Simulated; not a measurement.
# CrP2S7: molecules as guests, part 2 of 2

This session takes CrP2S7 and sets out to put small molecules into its voids and find how they bind.

DFT PBE+D3(BJ), scalar-relativistic, plane waves, PAW.

## (6) Probe: one point at the start

Input file input.yaml:

```yaml
crystal:
  lattice:
    - [4.2536272377, -4.59121085, 0.0008145467]
    - [4.2536272377, 4.59121085, 0.0008145467]
    - [-0.8146668877, 0.0, 6.0778457178]
  atoms:
    - { symbol: Cr, position: [0.4884485496, 0.5115514504, 0.0], spin: 2.26 }
    - { symbol: P, position: [0.657405199, 0.9562687289, 0.9198874793] }
    - { symbol: P, position: [0.0437312711, 0.342594801, 0.0801125207] }
    - { symbol: S, position: [0.5063506075, 0.8628042888, 0.1818224079] }
    - { symbol: S, position: [0.8045357888, 0.4683320082, 0.2367845181] }
    - { symbol: S, position: [0.6328112791, 0.6793805394, 0.713797126] }
    - { symbol: S, position: [0.9967331412, 0.0032668588, 0.0] }
    - { symbol: S, position: [0.3206194606, 0.3671887209, 0.286202874] }
    - { symbol: S, position: [0.5316679918, 0.1954642112, 0.7632154819] }
    - { symbol: S, position: [0.1371957112, 0.4936493925, 0.8181775921] }
    - { symbol: C, position: [0.125, 0.875, 0.5] }
    - { symbol: H, position: [0.1681840977, 0.8478826614, 0.671101021] }
    - { symbol: H, position: [0.2059334152, 1.0271218745, 0.4653253826] }
    - { symbol: H, position: [-0.0489527276, 0.8813043533, 0.4717329137] }
    - { symbol: H, position: [0.1748352146, 0.7436911108, 0.3918406827] }
basis:
  ecutwfc: 420
kpoints:
  mp_grid: { grid: [4, 4, 4] }
hamiltonian:
  xc: pbe
  dispersion: d3bj
scf:
  occupations: { method: gaussian, width: 0.1 }
  lower_state_search: "off"
output:
  forces: true
  stress: true
  eigenvalues: true
  populations: true
magnetization:
  spin_polarized: true
```

Run with:

```sh
> dft run input.yaml --threads 4 --pin off --max-ram 9216MiB --backend cpu --events-out ev --progress --plain --runs-dir out
```

The program printed, cut to the lines that bear on the results:

```text
[...]
SCF converged after 15 iterations
Magnetization: 2.0000 μB (38.0000 up, 36.0000 down)
Absolute magnetization: 2.8824 μB (∫|ρ↑−ρ↓|, with the PAW one-centre terms)
Spin contamination: 0.2499 ħ² per cell (⟨S²⟩ above its minimum at these occupations)
[...]
Free energy (F): -11524.519833 eV
[...]
E sigma→0 (E₀):  -11524.510304 eV
Entropy (-TS):   -0.019059 eV (-1.271 meV/atom)
Fermi energy:    4.743906 eV
[...]
--- Forces (eV/Å), atoms counted from 1 ---
  atom   1  Cr     0.03865538    -0.12369113    -0.00904438
  atom   2  P      0.06013484    -0.05509867     0.03299832
  atom   3  P     -0.11109729    -0.04924418    -0.06327289
  atom   4  S      0.16634686    -0.04299153    -0.16325808
  atom   5  S     -0.25966406    -0.01255682    -0.12777052
  atom   6  S     -0.04506376    -0.03909068     0.03521371
  atom   7  S     -0.02147760     0.29250938     0.14427633
  atom   8  S      0.07874878    -0.08466511    -0.06896738
[...]
--- Stress (GPa, compression-positive) ---
        1.707528       0.107816      -0.099593
        0.107816       0.694751       0.269936
       -0.099595       0.269936       1.628095
  P = ⅓ Tr σ = 1.3435 GPa (13.435 kbar)
--- Band table (eV; the first three rows and the last of 72) ---
[...]
--- Löwdin populations: 15 sites ---
  site symbol       q [e]    m [muB]
     0     Cr     13.3635     2.3420
     1      P      4.1015     0.0277
     2      P      4.1033     0.0276
     3      S      6.2000    -0.0949
     4      S      6.2536    -0.0652
     5      S      6.2181    -0.0484
     6      S      6.1043    -0.0106
     7      S      6.2153    -0.0441
     8      S      6.2553    -0.0625
     9      S      6.1952    -0.0969
    10      C      4.6195    -0.0055
    11      H      0.8383     0.0001
    12      H      0.8305     0.0000
    13      H      0.8206     0.0001
    14      H      0.8406     0.0002
  spilling = 0.014064 (of n_electrons = 74.000000)
```

Run time: 45 s. Hardware: 4 threads of Arm Neoverse V1, shared host; peak memory 1 GiB.

## (7) Summary of results

This closing draws on all 2 parts.

| quantity | value |
| --- | --- |
| one CO2 put into a void in one host cell | last run: coarse relaxation, timeout |
| one CH4 put into a void in one host cell | last run: coarse probe, converged |

In words: No energy is quoted for cases whose relaxation was not finished.
